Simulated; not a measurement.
# C4H13BSi: a spread of methods and bases, part 2 of 2

Gaussian basis; the settings change from run to run. Earlier steps stand in the parts before.

## (8) r2SCAN0/aug-pcseg-2

This run has charge +1, multiplicity 2, atoms shaken by 0.15 Å, a grid of angular degree 47, D3(BJ) with three-body dispersion.

in.yaml

```yaml
crystal:
  periodic: [false, false, false]
  atoms:
    - {symbol: B, position_ang: [1.310623, 0.605339, -1.565436]}
    - {symbol: C, position_ang: [1.484948, 0.902586, -0.443652]}
    - {symbol: Si, position_ang: [-0.152454, -0.105516, 0.128418]}
    - {symbol: C, position_ang: [-0.124535, -1.895488, 0.329793]}
    - {symbol: C, position_ang: [-2.033662, 0.423719, -0.618776]}
    - {symbol: C, position_ang: [-0.293571, 0.614536, 1.844301]}
    - {symbol: H, position_ang: [1.017495, 0.863825, -2.732105]}
    - {symbol: H, position_ang: [2.175355, -0.474180, -2.440582]}
    - {symbol: H, position_ang: [0.638522, 2.225274, -0.061148]}
    - {symbol: H, position_ang: [2.082229, 0.369885, 0.379793]}
    - {symbol: H, position_ang: [0.147153, -1.883840, -0.826582]}
    - {symbol: H, position_ang: [-0.693761, -2.131900, 0.559366]}
    - {symbol: H, position_ang: [1.202552, -1.937345, 0.684338]}
    - {symbol: H, position_ang: [-1.861343, 1.407622, -0.736738]}
    - {symbol: H, position_ang: [-1.774857, -0.013694, -1.805073]}
    - {symbol: H, position_ang: [-2.324614, -0.384583, -0.167469]}
    - {symbol: H, position_ang: [0.707716, 0.025196, 2.724952]}
    - {symbol: H, position_ang: [-1.179855, -0.019124, 2.646272]}
    - {symbol: H, position_ang: [-0.702280, 1.302625, 2.227542]}
basis:
  gaussian: {orbitals: aug-pcseg-2, final_grid: {core_spheres: 20, valence_spheres: 16, degree: 47}}
total_charge: 1
magnetization: {spin_polarized: true, initial_magnetization: 1}
hamiltonian: {xc: {name: r2SCAN0}, dispersion: d3bjatm}
output: {forces: true}
```

Started as:

```
dft run in.yaml --threads 4 --pin off --events-out ev --progress --plain --max-ram 11315MiB
```

Log, cut to the lines that bear on the results:

```text
Functional definition: r2SCAN0
  name "r2SCAN0"
  cite "Bursch, Neugebauer, Ehlert & Grimme, J. Chem. Phys. 156, 134105 (2022) doi:10.1063/5.0086040"
  cite "Furness, Kaplan, Ning, Perdew & Sun, J. Phys. Chem. Lett. 11, 8208 (2020) doi:10.1021/acs.jpclett.0c02405"
  cite "Furness, Kaplan, Ning, Perdew & Sun, J. Phys. Chem. Lett. 11, 9248 (2020) doi:10.1021/acs.jpclett.0c03077"
  parent r2scan
[...]
2153 factors; their error is unknown
[...]
mean field -12881.29949345 eV, -473.3790251258 hartree, gradient 7.3e-5 eV, S^2 0.787566; 0 other end points of the search recorded, 0 dependent functions left out
[...]
reference -12881.29951708 eV, -473.3790259944 hartree; 28, 27 occupied and 551, 552 virtual orbitals, 2153 factors
Total energy: -12881.48922469 eV, -473.3859976202 hartree
Atom 0 at     1.310623     0.605339    -1.565436 Å, force    -2.073213    -4.096068   -20.957261 eV/Å
[...]
Atom 9 at     2.082229     0.369885     0.379793 Å, force    -0.586880     1.950723    -0.923239 eV/Å
Atom 10 at     0.147153    -1.883840    -0.826582 Å, force    -1.261380    -1.760190     1.917925 eV/Å
Atom 11 at    -0.693761    -2.131900     0.559366 Å, force   -52.449422   -23.672739    21.949470 eV/Å
Atom 12 at     1.202552    -1.937345     0.684338 Å, force    -4.715250    -0.956476    -0.146423 eV/Å
Atom 13 at    -1.861343     1.407622    -0.736738 Å, force    -1.260478     3.320009     0.718880 eV/Å
Atom 14 at    -1.774857    -0.013694    -1.805073 Å, force    -1.229177     1.212232     3.082197 eV/Å
Atom 15 at    -2.324614    -0.384583    -0.167469 Å, force    -3.410364    -3.228704     3.187473 eV/Å
Atom 16 at     0.707716     0.025196     2.724952 Å, force    -2.674338     2.449634    -2.857800 eV/Å
Atom 17 at    -1.179855    -0.019124     2.646272 Å, force     2.096743     0.441757    -3.136614 eV/Å
Atom 18 at    -0.702280     1.302625     2.227542 Å, force    -4.183363    11.295944     4.513141 eV/Å
Dipole moment:     0.816966     0.268824    -0.593748 e Å
```

Wall time 42 s (4 threads of Intel Xeon 6975P-C, shared host); peak memory 2.4 GiB.

Largest force 69.434 eV/Å, ⟨S²⟩ 0.788.

## (9) B3LYP5/aug-cc-pVTZ

in.yaml

```yaml
crystal:
  periodic: [false, false, false]
  atoms:
    - {symbol: B, position_ang: [1.397487, 0.584731, -1.906513]}
    - {symbol: C, position_ang: [1.264414, 0.967733, -0.436372]}
    - {symbol: Si, position_ang: [-0.174562, -0.051149, 0.300158]}
    - {symbol: C, position_ang: [0.206011, -1.879659, 0.168523]}
    - {symbol: C, position_ang: [-1.765266, 0.343369, -0.605173]}
    - {symbol: C, position_ang: [-0.336180, 0.433008, 2.102541]}
    - {symbol: H, position_ang: [0.764532, 1.154022, -2.752090]}
    - {symbol: H, position_ang: [2.078485, -0.344012, -2.243404]}
    - {symbol: H, position_ang: [0.967976, 2.005589, -0.253218]}
    - {symbol: H, position_ang: [2.120034, 0.699307, 0.191688]}
    - {symbol: H, position_ang: [0.271661, -2.200494, -0.874151]}
    - {symbol: H, position_ang: [-0.573283, -2.473355, 0.654372]}
    - {symbol: H, position_ang: [1.157786, -2.120048, 0.649728]}
    - {symbol: H, position_ang: [-1.974610, 1.416223, -0.585921]}
    - {symbol: H, position_ang: [-1.716995, 0.034147, -1.652315]}
    - {symbol: H, position_ang: [-2.612001, -0.170596, -0.141799]}
    - {symbol: H, position_ang: [0.583683, 0.220354, 2.653264]}
    - {symbol: H, position_ang: [-1.148742, -0.122804, 2.579125]}
    - {symbol: H, position_ang: [-0.552328, 1.499235, 2.207956]}
basis:
  gaussian: {orbitals: aug-cc-pVTZ}
hamiltonian: {xc: {name: B3LYP5}}
```

The command is unchanged.

Log, cut to the lines that bear on the results:

```text
Functional definition: B3LYP5
  name "B3LYP5"
  cite "Stephens, Devlin, Chabalowski & Frisch, J. Phys. Chem. 98, 11623 (1994) doi:10.1021/j100096a001"
  cite "Becke, Phys. Rev. A 38, 3098 (1988) doi:10.1103/PhysRevA.38.3098"
  cite "Lee, Yang & Parr, Phys. Rev. B 37, 785 (1988) doi:10.1103/PhysRevB.37.785"
  cite "Vosko, Wilk & Nusair, Can. J. Phys. 58, 1200 (1980) doi:10.1139/p80-159"
[...]
2201 factors; their error is unknown
[...]
mean field -12912.67083122 eV, -474.5319005247 hartree, gradient 7.5e-5 eV, S^2 0.000000; 0 other end points of the search recorded, 0 dependent functions left out
reference -12912.67122562 eV, -474.5319150185 hartree; 28, 28 occupied and 551, 551 virtual orbitals, 2201 factors
Total energy: -12912.67122562 eV, -474.5319150185 hartree
```

Run time: 9.5 s. Hardware: 4 threads of Intel Xeon 6975P-C, shared host; peak memory 2.2 GiB.

## (10) SPW92/def2-mTZVPP

This run has unrestricted orbitals, atoms shaken by 0.15 Å.

in.yaml

```yaml
crystal:
  periodic: [false, false, false]
  atoms:
    - {symbol: B, position_ang: [1.588034, 0.576350, -1.932768]}
    - {symbol: C, position_ang: [1.143925, 0.766825, -0.285251]}
    - {symbol: Si, position_ang: [-0.015901, -0.131801, 0.228553]}
    - {symbol: C, position_ang: [0.424679, -1.892186, 0.242821]}
    - {symbol: C, position_ang: [-1.721627, 0.513731, -0.818375]}
    - {symbol: C, position_ang: [-0.227206, 0.507955, 2.042373]}
    - {symbol: H, position_ang: [0.911899, 1.162119, -2.647925]}
    - {symbol: H, position_ang: [2.204175, -0.514064, -2.213366]}
    - {symbol: H, position_ang: [1.013966, 2.108034, -0.368564]}
    - {symbol: H, position_ang: [2.034702, 0.876010, 0.012659]}
    - {symbol: H, position_ang: [0.259517, -2.256740, -0.814639]}
    - {symbol: H, position_ang: [-0.433288, -2.340417, 0.568436]}
    - {symbol: H, position_ang: [1.189224, -2.130391, 0.633047]}
    - {symbol: H, position_ang: [-1.953192, 1.539203, -0.351115]}
    - {symbol: H, position_ang: [-1.755176, 0.066645, -1.576296]}
    - {symbol: H, position_ang: [-2.793779, -0.089182, -0.069916]}
    - {symbol: H, position_ang: [0.790199, 0.077715, 2.498233]}
    - {symbol: H, position_ang: [-1.104081, -0.172729, 2.666195]}
    - {symbol: H, position_ang: [-0.417289, 1.540844, 2.199600]}
basis:
  gaussian: {orbitals: def2-mTZVPP}
magnetization: {spin_polarized: true, initial_magnetization: 0}
hamiltonian: {xc: {name: SPW92}}
output: {forces: true}
```

Launched as before.

Log, cut to the lines that bear on the results:

```text
Functional definition: SPW92
  name "SPW92"
  cite "Dirac, Proc. Camb. Phil. Soc. 26, 376 (1930) doi:10.1017/S0305004100016108"
  cite "Slater, Phys. Rev. 81, 385 (1951) doi:10.1103/PhysRev.81.385"
  cite "Perdew & Wang, Phys. Rev. B 45, 13244 (1992) doi:10.1103/PhysRevB.45.13244"
[...]
1908 factors; their error is unknown
[...]
mean field -12825.99192385 eV, -471.3465094320 hartree, gradient 4.5e-5 eV, S^2 0.000000; 0 other end points of the search recorded, 0 dependent functions left out
[...]
reference -12825.99197397 eV, -471.3465112739 hartree; 28, 28 occupied and 159, 159 virtual orbitals, 1908 factors
Total energy: -12825.99197397 eV, -471.3465112739 hartree
Atom 0 at     1.588034     0.576350    -1.932768 Å, force    -0.943194    -2.820807     3.085864 eV/Å
Atom 1 at     1.143925     0.766825    -0.285251 Å, force     3.213686    10.238389   -10.346816 eV/Å
[...]
Atom 9 at     2.034702     0.876010     0.012659 Å, force     7.473337    -0.283136     3.663779 eV/Å
Atom 10 at     0.259517    -2.256740    -0.814639 Å, force     1.084980     0.284042     0.350997 eV/Å
Atom 11 at    -0.433288    -2.340417     0.568436 Å, force    -2.402698    -1.681068     2.079336 eV/Å
Atom 12 at     1.189224    -2.130391     0.633047 Å, force    10.799043    -3.545851     5.419871 eV/Å
Atom 13 at    -1.953192     1.539203    -0.351115 Å, force     0.599032    -0.993711    -1.881979 eV/Å
Atom 14 at    -1.755176     0.066645    -1.576296 Å, force    -1.000366    -5.569684   -12.654844 eV/Å
Atom 15 at    -2.793779    -0.089182    -0.069916 Å, force     3.053429     1.270890    -2.069290 eV/Å
Atom 16 at     0.790199     0.077715     2.498233 Å, force    -1.754872     1.286827    -0.472036 eV/Å
Atom 17 at    -1.104081    -0.172729     2.666195 Å, force     2.134061     1.857622    -1.573334 eV/Å
Atom 18 at    -0.417289     1.540844     2.199600 Å, force     0.046554     1.258170     0.189627 eV/Å
Dipole moment:     0.221850    -0.001015    -0.043099 e Å
```

Wall time 1.3 s (4 threads of Intel Xeon 6975P-C, shared host).

Largest force 17.937 eV/Å, dipole 1.09 D, ⟨S²⟩ 0.000.

## (11) All runs side by side

```tsv
level	charge	multiplicity	geometry	functions	energy (eV)	time
wB97/x2c-TZVPPall	0	1	relaxed	379	-12934.567	8 s
B3LYP/cc-pVTZ-DK	0	1	relaxed	366	-12937.375	3.3 s
PBE-QIDH/aug-cc-pVTZ	0	1	shaken	579	-12896.248	2.6 min
wB97X-V/aug-cc-pVTZ	0	1	relaxed, point charge	579	-12931.340	28 s
B2GP-PLYP/def2-mTZVP	0	1	shaken	156	-12914.919	16 s
PBE-QIDH/def2-TZVPD	1	2	shaken	345	-12893.176	67 s
r2SCAN0/aug-pcseg-2	1	2	shaken	579	-12881.489	42 s
B3LYP5/aug-cc-pVTZ	0	1	relaxed	579	-12912.671	9.5 s
SPW92/def2-mTZVPP	0	1	shaken	187	-12825.992	1.3 s
```

## (12) Summary of results

This closing draws on all 2 parts.

```
                                         quantity                          value
                                             runs                              9
                                         quickest       SPW92/def2-mTZVPP, 1.3 s
                                          slowest  PBE-QIDH/aug-cc-pVTZ, 2.6 min
spread of total energies, same state and geometry                        24.7 eV
```

What this shows: PBE-QIDH/aug-cc-pVTZ took 122 times as long as SPW92/def2-mTZVPP. The jobs differ in tasks and options as well as level. The totals spread over 25 eV; they can't be compared across methods or bases. Some of these runs are scalar-relativistic and others not, which shifts the totals of all-electron atoms past neon by several eV an atom and more; core potentials, where a basis has them, take the core out of the total altogether. At the PBE0-D4/def2-TZVP geometry and in the same state, the sound runs without point charges leave forces up to 0.37 eV/Å (wB97/x2c-TZVPPall), against 17.9 eV/Å where the atoms were moved.
